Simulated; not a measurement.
# InSb: a two-dimensional strain map, part 2 of 3

Aim: for InSb, map the energy over biaxial and axial strain.

DFT r2SCAN, scalar-relativistic, plane waves, PAW.

## 13. p = -0.080, q = 0.040

File input.yaml:

```yaml
crystal:
  lattice:
    - [0.0, 2.979972, 3.368664]
    - [2.979972, 0.0, 3.368664]
    - [2.979972, 2.979972, 0.0]
  atoms:
    - { symbol: In, position: [0.0, 0.0, 0.0] }
    - { symbol: Sb, position: [0.75, 0.75, 0.75] }
basis:
  ecutwfc: 500
kpoints:
  mp_grid: { grid: [10, 10, 10] }
hamiltonian:
  xc: r2scan
scf:
  occupations: { method: gaussian, width: 0.03 }
output:
  forces: true
  stress: true
  eigenvalues: true
```

Command:

```
$ dft run input.yaml --threads 1 --pin off --max-ram 2560MiB --backend cpu --events-out ev --progress --plain --runs-dir out
```

Log, cut to the lines that bear on the results:

```text
[...]
SCF converged after 6 iterations
Free energy (F): -12111.083405 eV
[...]
E sigma→0 (E₀):  -12111.083405 eV
Fermi energy:    9.528010 eV
[...]
--- Forces (eV/Å), atoms counted from 1 ---
  atom   1  In    -0.00000000    -0.00000000    -0.00000000
  atom   2  Sb     0.00000000     0.00000000     0.00000000
[...]
--- Stress (GPa, compression-positive) ---
       11.571543       0.000000       0.000000
        0.000000      11.571543       0.000000
       -0.000000       0.000000       7.185152
  P = ⅓ Tr σ = 10.1094 GPa (101.094 kbar)
--- Band table (eV; the first three rows and the last of 102) ---
  k-point 0: bands = ["-20.5460", "-20.5460", "-20.5247", "-20.5206", "-20.4943", "-6.5139", "-6.4850", "-6.4850", "-6.3646", "-6.3614", "-3.0364", "8.3863", "9.2444", "9.2444", "9.8970", "12.1513", "12.1513", "12.4461"]
[...]
```

Wall time 32 s (1 thread of Arm Neoverse V1, shared host); peak memory 0.59 GiB.

## 14. At p = -0.040, q = -0.080

Edit input.yaml of step 13 so:

```diff
@@ -2,5 +2,5 @@
   lattice:
-    - [0.0, 2.979972, 3.368664]
-    - [2.979972, 0.0, 3.368664]
-    - [2.979972, 2.979972, 0.0]
+    - [0.0, 3.109536, 2.979972]
+    - [3.109536, 0.0, 2.979972]
+    - [3.109536, 3.109536, 0.0]
   atoms:
@@ -20 +20,5 @@
   eigenvalues: true
+  write_density: true
+  write_potential: true
+  elf: true
+  volumetric_format: npy
```

Command:

```
$ dft run input.yaml --threads 1 --pin off --max-ram 2560MiB --backend cpu --events-out ev --progress --plain --runs-dir out
```

Log:

```text
[... 34 lines left out ...]
SCF 1 converged in 6 iterations: F = -12110.971187 eV  dr2 = 3.54e-9
SCF converged after 6 iterations
Free energy (F): -12110.971187 eV
Harris-Foulkes:  -12110.971187 eV  (|F-HF|=4.20e-9)
Internal energy: -12110.971187 eV  (E = F + TS)
E sigma→0 (E₀):  -12110.971187 eV
Fermi energy:    10.094165 eV
--- Per-component energies (eV) ---
  E_band       = -226.182125
  E_kinetic    = 455.366941
  E_local      = -2991.743419  (includes V_loc(G=0)·N_el)
  E_nonlocal   = 732.203360
  E_hartree    = 1299.751033
  E_xc         = -330.581015
  E_vxc        = -212.723240  (∫ρ·V_xc dr)
  E_paw        = -8788.316434  (= ΣΔE_a)
  E_vpaw       = -823.261039  (= ΣTr[D̂ρ^β])
  E_aug_tail   = 0.000007  (compensation charges beyond the density's cutoff)
  E_vtau       = 14.473736  (kinetic-family band-sum trace: ∫τ·v_τ [+ j·A + Jᵃ·Aᵃ] dr)
  E_ewald      = -2489.123245
  E_core_change = 1.471583  (= ΣΔE_core)
  E_smearing   = -0.000000  (= −TS)
  E_closure    = -0.000000  (closes the sum)
  Σ components = -12110.971187   (vs F -12110.971187, Δ=0.00e0)
--- Forces (eV/Å), atoms counted from 1 ---
  atom   1  In    -0.00000000     0.00000000    -0.00000000
  atom   2  Sb     0.00000000     0.00000000     0.00000000
  max |Σ_I F_I| component: 2.78e-17 eV/Å
--- Stress (GPa, compression-positive) ---
       13.757868       0.000000       0.000000
        0.000000      13.757868       0.000000
       -0.000000       0.000000      14.576790
  P = ⅓ Tr σ = 14.0308 GPa (140.308 kbar)
--- Band table (eV; the first three rows and the last of 102) ---
  k-point 0: bands = ["-20.0942", "-20.0862", "-20.0862", "-20.0562", "-20.0477", "-6.0543", "-6.0543", "-6.0457", "-5.8957", "-5.8949", "-2.8047", "9.4698", "9.4698", "9.7053", "10.8255", "12.6585", "12.7543", "12.7543"]
  k-point 1: bands = ["-20.0941", "-20.0862", "-20.0860", "-20.0560", "-20.0476", "-6.0624", "-6.0500", "-6.0437", "-5.8965", "-5.8951", "-2.6828", "8.2172", "9.2629", "9.4482", "11.3945", "12.9027", "13.0028", "13.2219"]
  k-point 2: bands = ["-20.0939", "-20.0860", "-20.0853", "-20.0554", "-20.0474", "-6.0880", "-6.0393", "-6.0336", "-5.8980", "-5.8952", "-2.3289", "6.3905", "8.8312", "9.0625", "11.2641", "13.4354", "13.4468", "14.5841"]
  k-point 101: bands = ["-20.0980", "-20.0805", "-20.0805", "-20.0505", "-20.0494", "-6.2162", "-5.9611", "-5.9611", "-5.9473", "-5.8804", "0.1217", "2.8364", "6.3814", "6.3814", "10.6174", "10.7117", "19.3631", "19.3631"]
```

Run time: 37 s. Hardware: 1 thread of Arm Neoverse V1, shared host; peak memory 0.56 GiB.

Axes a, b and c in the maps are those of this run's conventional cell (a, b, c = 4.398, 4.398, 5.960 Å).

Density in a lattice plane of the grid's cell (edges 4.40 and 5.96 Å, at 0.000 of the third edge), which holds In and Sb.

Values in e/Å³, 12 rows by 8 columns:
```
 5.17  1.80  0.23  0.07  0.05  0.07  0.23  1.80
 0.49  0.29  0.09  0.03  0.02  0.03  0.09  0.29
 0.12  0.09  0.04  0.02  0.01  0.02  0.04  0.09
 0.05  0.04  0.03  0.02  0.02  0.02  0.03  0.04
 0.02  0.02  0.03  0.04  0.05  0.04  0.03  0.02
 0.01  0.02  0.05  0.12  0.16  0.12  0.05  0.02
 0.02  0.04  0.13  0.37  0.59  0.37  0.13  0.04
 0.05  0.09  0.30  1.54  5.63  1.54  0.30  0.09
 0.12  0.17  0.47  4.42 20.81  4.42  0.47  0.17
 0.50  0.38  0.49  1.58  5.63  1.58  0.49  0.38
 5.17  1.81  0.44  0.46  0.59  0.46  0.44  1.81
13.09  4.21  0.41  0.18  0.16  0.18  0.41  4.21
```
Columns run along the first of these edges and rows up along the second, over one cell in 8 and 12 even steps from the bottom left corner. Atoms in the plane (fractional): In at (0.00, 0.00), Sb at (0.50, 0.25).

ELF in the same plane.

Ten even steps from ' ' (0.00) to '@' (0.63):
```
    ..------++++++++++++++------..  
::::--==------::::..::::------==--::
------------::..      ..::----------
----------::..          ..::--------
------::....              ....::----
::::....                      ....::
....                              ..
              ..........            
          ..::==++++++==::..        
        ..--**##%%%%%%##**--..      
      ::==**%%%%%%##%%%%%%**==::    
    ::==######**++++++**######==::  
....--**##**++==::::::==++**##**--..
::--++%%%%**==..      ..==**%%%%++--
--==**@@%%**--..      ..--**%%@@**==
----++%%@@##==..      ..==##@@%%++--
------++@@@@**==::::::==**@@@@++----
::::----++@@@@##++++++##@@@@++----::
    ..----**@@@@%%##%%@@@@**----..  
    ..----==##%%%%%%%%%%##==----..  
```
Columns run along the first of these edges and rows up along the second, over one cell in 18 and 20 even steps from the bottom left corner. Atoms in the plane (fractional): In at (0.00, 0.00), Sb at (0.50, 0.25).

Both are smooth fields of the valence electrons: close to the nuclei they are not physical.

Maxima of ELF outside the ion cores: 0.65 on the Sb–In line, 1.3 Å from Sb; 0.63 between the atoms, 1.4 Å from Sb.

## 15. p = -0.040, q = 0.000

Edit input.yaml of step 14 so:

```diff
@@ -2,4 +2,4 @@
   lattice:
-    - [0.0, 3.109536, 2.979972]
-    - [3.109536, 0.0, 2.979972]
+    - [0.0, 3.109536, 3.2391]
+    - [3.109536, 0.0, 3.2391]
     - [3.109536, 3.109536, 0.0]
@@ -20,5 +20 @@
   eigenvalues: true
-  write_density: true
-  write_potential: true
-  elf: true
-  volumetric_format: npy
```

Command:

```
$ dft run input.yaml --threads 1 --pin off --max-ram 2560MiB --backend cpu --events-out ev --progress --plain --runs-dir out
```

Log, cut to the lines that bear on the results:

```text
Warning: RAYON_NUM_THREADS=1 ignored (pool sized by the plan → 1); use --threads N
[...]
[... 4 set-up lines as earlier in the session ...]
[...]
Crystal: 2 atoms, lattice volume = 62.639 Å³
[...]
  atom   2  Sb     0.00000000    -0.00000000     0.00000000
[...]
--- Stress (GPa, compression-positive) ---
        7.154276      -0.000000      -0.000000
       -0.000000       7.154276       0.000000
        0.000000       0.000000       5.895740
  P = ⅓ Tr σ = 6.7348 GPa (67.348 kbar)
--- Band table (eV; the first three rows and the last of 102) ---
  k-point 0: bands = ["-21.1228", "-21.1228", "-21.1165", "-21.0961", "-21.0890", "-7.0320", "-7.0230", "-7.0230", "-6.9057", "-6.9031", "-3.3853", "8.1417", "8.3855", "8.3855", "9.0469", "11.4891", "11.4891", "11.5879"]
[...]
```

Wall time 32 s (1 thread of Arm Neoverse V1, shared host); peak memory 0.62 GiB.

## 16. At p = -0.040, q = 0.080

Edit input.yaml of step 15 so:

```diff
@@ -2,4 +2,4 @@
   lattice:
-    - [0.0, 3.109536, 3.2391]
-    - [3.109536, 0.0, 3.2391]
+    - [0.0, 3.109536, 3.498228]
+    - [3.109536, 0.0, 3.498228]
     - [3.109536, 3.109536, 0.0]
@@ -20 +20,5 @@
   eigenvalues: true
+  write_density: true
+  write_potential: true
+  elf: true
+  volumetric_format: npy
```

Command:

```
$ dft run input.yaml --threads 1 --pin off --max-ram 2560MiB --backend cpu --events-out ev --progress --plain --runs-dir out
```

Log, cut to the lines that bear on the results:

```text
[...]
SCF converged after 6 iterations
Free energy (F): -12111.356914 eV
[...]
E sigma→0 (E₀):  -12111.356897 eV
Entropy (-TS):   -0.000034 eV (-0.017 meV/atom)
Fermi energy:    7.495559 eV
[...]
--- Forces (eV/Å), atoms counted from 1 ---
  atom   1  In    -0.00000000     0.00000000     0.00000000
  atom   2  Sb     0.00000000     0.00000000     0.00000000
[...]
--- Stress (GPa, compression-positive) ---
        3.235837      -0.000000      -0.000000
       -0.000000       3.235837       0.000000
        0.000000       0.000000      -1.137770
  P = ⅓ Tr σ = 1.7780 GPa (17.780 kbar)
--- Band table (eV; the first three rows and the last of 102) ---
  k-point 0: bands = ["-22.0063", "-22.0063", "-21.9915", "-21.9894", "-21.9717", "-7.8997", "-7.8723", "-7.8723", "-7.7971", "-7.7848", "-3.8570", "6.7647", "7.4253", "7.4955", "7.4955", "10.4642", "10.4642", "10.7605"]
[...]
```

Wall time 44 s (1 thread of Arm Neoverse V1, shared host); peak memory 0.62 GiB.

The maps below are laid out on this run's own conventional cell (a, b, c = 4.398, 4.398, 6.996 Å).

Density in a lattice plane of the grid's cell (edges 4.40 and 7.00 Å, at 0.000 of the third edge), which holds In and Sb.

Values in e/Å³, 12 rows by 8 columns:
```
 3.54  1.29  0.35  0.31  0.34  0.31  0.35  1.29
 0.26  0.26  0.41  1.17  3.46  1.17  0.41  0.26
 0.08  0.13  0.44  4.65 21.86  4.65  0.44  0.13
 0.03  0.07  0.25  1.13  3.46  1.13  0.25  0.07
 0.02  0.03  0.10  0.24  0.34  0.24  0.10  0.03
 0.01  0.02  0.03  0.07  0.09  0.07  0.03  0.02
 0.02  0.02  0.02  0.02  0.03  0.02  0.02  0.02
 0.03  0.03  0.02  0.01  0.01  0.01  0.02  0.03
 0.08  0.06  0.03  0.01  0.01  0.01  0.03  0.06
 0.26  0.17  0.07  0.02  0.01  0.02  0.07  0.17
 3.54  1.28  0.19  0.05  0.03  0.05  0.19  1.28
13.10  4.21  0.37  0.12  0.09  0.12  0.37  4.21
```
Columns run along the first of these edges and rows up along the second, over one cell in 8 and 12 even steps from the bottom left corner. Atoms in the plane (fractional): In at (0.00, 0.00), Sb at (0.50, 0.75).

ELF in the same plane.

Ten even steps from '0' (0.00) to '9' (0.65):
```
0023479888974320
2334798666897433
3347975333579743
3479852000258974
2479741000147974
1258652000256852
0137765333567731
0024777666777420
0002467888764200
0000124555421000
0000001121100000
0000000000000000
0000000000000000
1100000000000001
2221100000001122
3333210000012333
3333321000123333
2343331000133343
0024333222333420
0013345555543310
```
Columns run along the first of these edges and rows up along the second, over one cell in 16 and 20 even steps from the bottom left corner. Atoms in the plane (fractional): In at (0.00, 0.00), Sb at (0.50, 0.75).

Both are smooth fields of the valence electrons: close to the nuclei they are not physical.

Outside the cores ELF peaks at 0.68 between the atoms, 1.4 Å from Sb; 0.68 on the Sb–In line, 1.3 Å from Sb.

## 17. At p = 0.000, q = -0.040

File input.yaml:

```yaml
crystal:
  lattice:
    - [0.0, 3.2391, 3.109536]
    - [3.2391, 0.0, 3.109536]
    - [3.2391, 3.2391, 0.0]
  atoms:
    - { symbol: In, position: [0.0, 0.0, 0.0] }
    - { symbol: Sb, position: [0.75, 0.75, 0.75] }
basis:
  ecutwfc: 500
kpoints:
  mp_grid: { grid: [10, 10, 10] }
hamiltonian:
  xc: r2scan
scf:
  occupations: { method: gaussian, width: 0.03 }
output:
  forces: true
  stress: true
  eigenvalues: true
```

Command:

```
$ dft run input.yaml --threads 1 --pin off --max-ram 2560MiB --backend cpu --events-out ev --progress --plain --runs-dir out
```

Log, cut to the lines that bear on the results:

```text
Warning: RAYON_NUM_THREADS=1 ignored (pool sized by the plan → 1); use --threads N
[...]
[... 4 set-up lines as earlier in the session ...]
[...]
Crystal: 2 atoms, lattice volume = 65.249 Å³
[...]
  atom   2  Sb     0.00000000    -0.00000000     0.00000000
[...]
--- Stress (GPa, compression-positive) ---
        3.613037       0.000000      -0.000000
        0.000000       3.613037       0.000000
       -0.000000       0.000000       4.694217
  P = ⅓ Tr σ = 3.9734 GPa (39.734 kbar)
--- Band table (eV; the first three rows and the last of 102) ---
  k-point 0: bands = ["-21.6066", "-21.6011", "-21.6011", "-21.5812", "-21.5755", "-7.4879", "-7.4879", "-7.4794", "-7.3806", "-7.3753", "-3.6548", "7.6688", "7.6688", "7.8755", "8.2244", "10.9039", "11.0021", "11.0021"]
[...]
```

Run time: 31 s. Hardware: 1 thread of Arm Neoverse V1, shared host; peak memory 0.62 GiB.

## 18. p = 0.000, q = 0.040

Edit input.yaml of step 17 so:

```diff
@@ -2,4 +2,4 @@
   lattice:
-    - [0.0, 3.2391, 3.109536]
-    - [3.2391, 0.0, 3.109536]
+    - [0.0, 3.2391, 3.368664]
+    - [3.2391, 0.0, 3.368664]
     - [3.2391, 3.2391, 0.0]
```

Command:

```
$ dft run input.yaml --threads 1 --pin off --max-ram 2560MiB --backend cpu --events-out ev --progress --plain --runs-dir out
```

Log, cut to the lines that bear on the results:

```text
[...]
SCF converged after 6 iterations
Free energy (F): -12111.433902 eV
[...]
E sigma→0 (E₀):  -12111.433885 eV
Entropy (-TS):   -0.000034 eV (-0.017 meV/atom)
Fermi energy:    6.772482 eV
[...]
--- Forces (eV/Å), atoms counted from 1 ---
  atom   1  In    -0.00000000     0.00000000     0.00000000
  atom   2  Sb     0.00000000     0.00000000    -0.00000000
[...]
--- Stress (GPa, compression-positive) ---
        0.270285       0.000000      -0.000000
        0.000000       0.270285       0.000000
        0.000000       0.000000      -0.997178
  P = ⅓ Tr σ = -0.1522 GPa (-1.522 kbar)
--- Band table (eV; the first three rows and the last of 102) ---
  k-point 0: bands = ["-22.5071", "-22.5071", "-22.5030", "-22.4895", "-22.4851", "-8.3546", "-8.3459", "-8.3459", "-8.2691", "-8.2628", "-4.1583", "6.5626", "6.6968", "6.7725", "6.7725", "9.9131", "9.9131", "10.0113"]
[...]
```

Run time: 33 s. Hardware: 1 thread of Arm Neoverse V1, shared host; peak memory 0.63 GiB.

## 19. Point p = 0.040, q = -0.080

Edit input.yaml of step 18 so:

```diff
@@ -2,5 +2,5 @@
   lattice:
-    - [0.0, 3.2391, 3.368664]
-    - [3.2391, 0.0, 3.368664]
-    - [3.2391, 3.2391, 0.0]
+    - [0.0, 3.368664, 2.979972]
+    - [3.368664, 0.0, 2.979972]
+    - [3.368664, 3.368664, 0.0]
   atoms:
```

Command:

```
$ dft run input.yaml --threads 1 --pin off --max-ram 2560MiB --backend cpu --events-out ev --progress --plain --runs-dir out
```

Log, cut to the lines that bear on the results:

```text
[...]
SCF converged after 6 iterations
Free energy (F): -12111.372069 eV
[...]
E sigma→0 (E₀):  -12111.372069 eV
Entropy (-TS):   -0.000000 eV (-0.000 meV/atom)
Fermi energy:    7.528130 eV
[...]
--- Forces (eV/Å), atoms counted from 1 ---
  atom   1  In    -0.00000000    -0.00000000    -0.00000000
  atom   2  Sb     0.00000000     0.00000000    -0.00000000
[...]
--- Stress (GPa, compression-positive) ---
        0.802241       0.000000      -0.000000
        0.000000       0.802241       0.000000
        0.000000       0.000000       3.564964
  P = ⅓ Tr σ = 1.7231 GPa (17.231 kbar)
--- Band table (eV; the first three rows and the last of 102) ---
  k-point 0: bands = ["-22.0113", "-21.9976", "-21.9976", "-21.9879", "-21.9749", "-7.8869", "-7.8869", "-7.8623", "-7.7995", "-7.7777", "-3.8545", "7.0742", "7.0742", "7.4545", "7.6017", "10.3807", "10.6711", "10.6711"]
[...]
```

Run time: 28 s. Hardware: 1 thread of Arm Neoverse V1, shared host; peak memory 0.63 GiB.

## 20. At p = 0.040, q = 0.000

Edit input.yaml of step 19 so:

```diff
@@ -2,4 +2,4 @@
   lattice:
-    - [0.0, 3.368664, 2.979972]
-    - [3.368664, 0.0, 2.979972]
+    - [0.0, 3.368664, 3.2391]
+    - [3.368664, 0.0, 3.2391]
     - [3.368664, 3.368664, 0.0]
```

Command:

```
$ dft run input.yaml --threads 1 --pin off --max-ram 2560MiB --backend cpu --events-out ev --progress --plain --runs-dir out
```

Log, cut to the lines that bear on the results:

```text
[...]
SCF converged after 6 iterations
Free energy (F): -12111.417905 eV
[...]
E sigma→0 (E₀):  -12111.417905 eV
Entropy (-TS):   -0.000000 eV (-0.000 meV/atom)
Fermi energy:    6.266048 eV
[...]
--- Forces (eV/Å), atoms counted from 1 ---
  atom   1  In    -0.00000000     0.00000000     0.00000000
  atom   2  Sb     0.00000000    -0.00000000     0.00000000
[...]
--- Stress (GPa, compression-positive) ---
       -2.048609       0.000000       0.000000
        0.000000      -2.048609       0.000000
        0.000000       0.000000      -0.954046
  P = ⅓ Tr σ = -1.6838 GPa (-16.838 kbar)
--- Band table (eV; the first three rows and the last of 102) ---
  k-point 0: bands = ["-22.9305", "-22.9273", "-22.9273", "-22.9140", "-22.9109", "-8.7588", "-8.7588", "-8.7504", "-8.6872", "-8.6794", "-4.3938", "5.9918", "6.1693", "6.1693", "6.3489", "9.4083", "9.5049", "9.5049"]
[...]
```

It took 32 s on 1 thread of Arm Neoverse V1, shared host; peak memory 0.64 GiB.

## 21. At p = 0.040, q = 0.080

Edit input.yaml of step 20 so:

```diff
@@ -2,4 +2,4 @@
   lattice:
-    - [0.0, 3.368664, 3.2391]
-    - [3.368664, 0.0, 3.2391]
+    - [0.0, 3.368664, 3.498228]
+    - [3.368664, 0.0, 3.498228]
     - [3.368664, 3.368664, 0.0]
```

Command:

```
$ dft run input.yaml --threads 1 --pin off --max-ram 2560MiB --backend cpu --events-out ev --progress --plain --runs-dir out
```

Log, cut to the lines that bear on the results:

```text
[...]
SCF converged after 7 iterations
Free energy (F): -12111.311810 eV
[...]
E sigma→0 (E₀):  -12111.311793 eV
Entropy (-TS):   -0.000034 eV (-0.017 meV/atom)
Fermi energy:    5.421310 eV
[...]
--- Forces (eV/Å), atoms counted from 1 ---
  atom   1  In    -0.00000000    -0.00000000     0.00000000
  atom   2  Sb     0.00000000    -0.00000000     0.00000000
[...]
--- Stress (GPa, compression-positive) ---
       -3.514947       0.000000       0.000000
       -0.000000      -3.514947       0.000000
        0.000000       0.000000      -4.688832
  P = ⅓ Tr σ = -3.9062 GPa (-39.062 kbar)
--- Band table (eV; the first three rows and the last of 102) ---
  k-point 0: bands = ["-23.7210", "-23.7210", "-23.7183", "-23.7098", "-23.7070", "-9.5282", "-9.5197", "-9.5197", "-9.4709", "-9.4627", "-4.8372", "4.6857", "5.2409", "5.4213", "5.4213", "8.5617", "8.5617", "8.6573"]
[...]
```

Wall time 38 s (1 thread of Arm Neoverse V1, shared host); peak memory 0.64 GiB.

## 22. p = 0.080, q = -0.040

Edit input.yaml of step 21 so:

```diff
@@ -2,5 +2,5 @@
   lattice:
-    - [0.0, 3.368664, 3.498228]
-    - [3.368664, 0.0, 3.498228]
-    - [3.368664, 3.368664, 0.0]
+    - [0.0, 3.498228, 3.109536]
+    - [3.498228, 0.0, 3.109536]
+    - [3.498228, 3.498228, 0.0]
   atoms:
```

Command:

```
$ dft run input.yaml --threads 1 --pin off --max-ram 2560MiB --backend cpu --events-out ev --progress --plain --runs-dir out
```

Log, cut to the lines that bear on the results:

```text
[...]
SCF converged after 6 iterations
Free energy (F): -12111.330703 eV
[...]
E sigma→0 (E₀):  -12111.330703 eV
Fermi energy:    6.005006 eV
[...]
--- Forces (eV/Å), atoms counted from 1 ---
  atom   1  In    -0.00000000    -0.00000000     0.00000000
  atom   2  Sb     0.00000000    -0.00000000     0.00000000
[...]
--- Stress (GPa, compression-positive) ---
       -3.863147       0.000000      -0.000000
        0.000000      -3.863147       0.000000
        0.000000       0.000000      -0.985821
  P = ⅓ Tr σ = -2.9040 GPa (-29.040 kbar)
--- Band table (eV; the first three rows and the last of 102) ---
  k-point 0: bands = ["-23.2877", "-23.2787", "-23.2787", "-23.2725", "-23.2642", "-9.1172", "-9.1172", "-9.0923", "-9.0612", "-9.0343", "-4.5711", "5.3291", "5.6692", "5.6692", "6.1320", "8.9393", "9.2246", "9.2246"]
[...]
```

It took 35 s on 1 thread of Arm Neoverse V1, shared host; peak memory 0.66 GiB.

(Continued in part 3 of 3.)
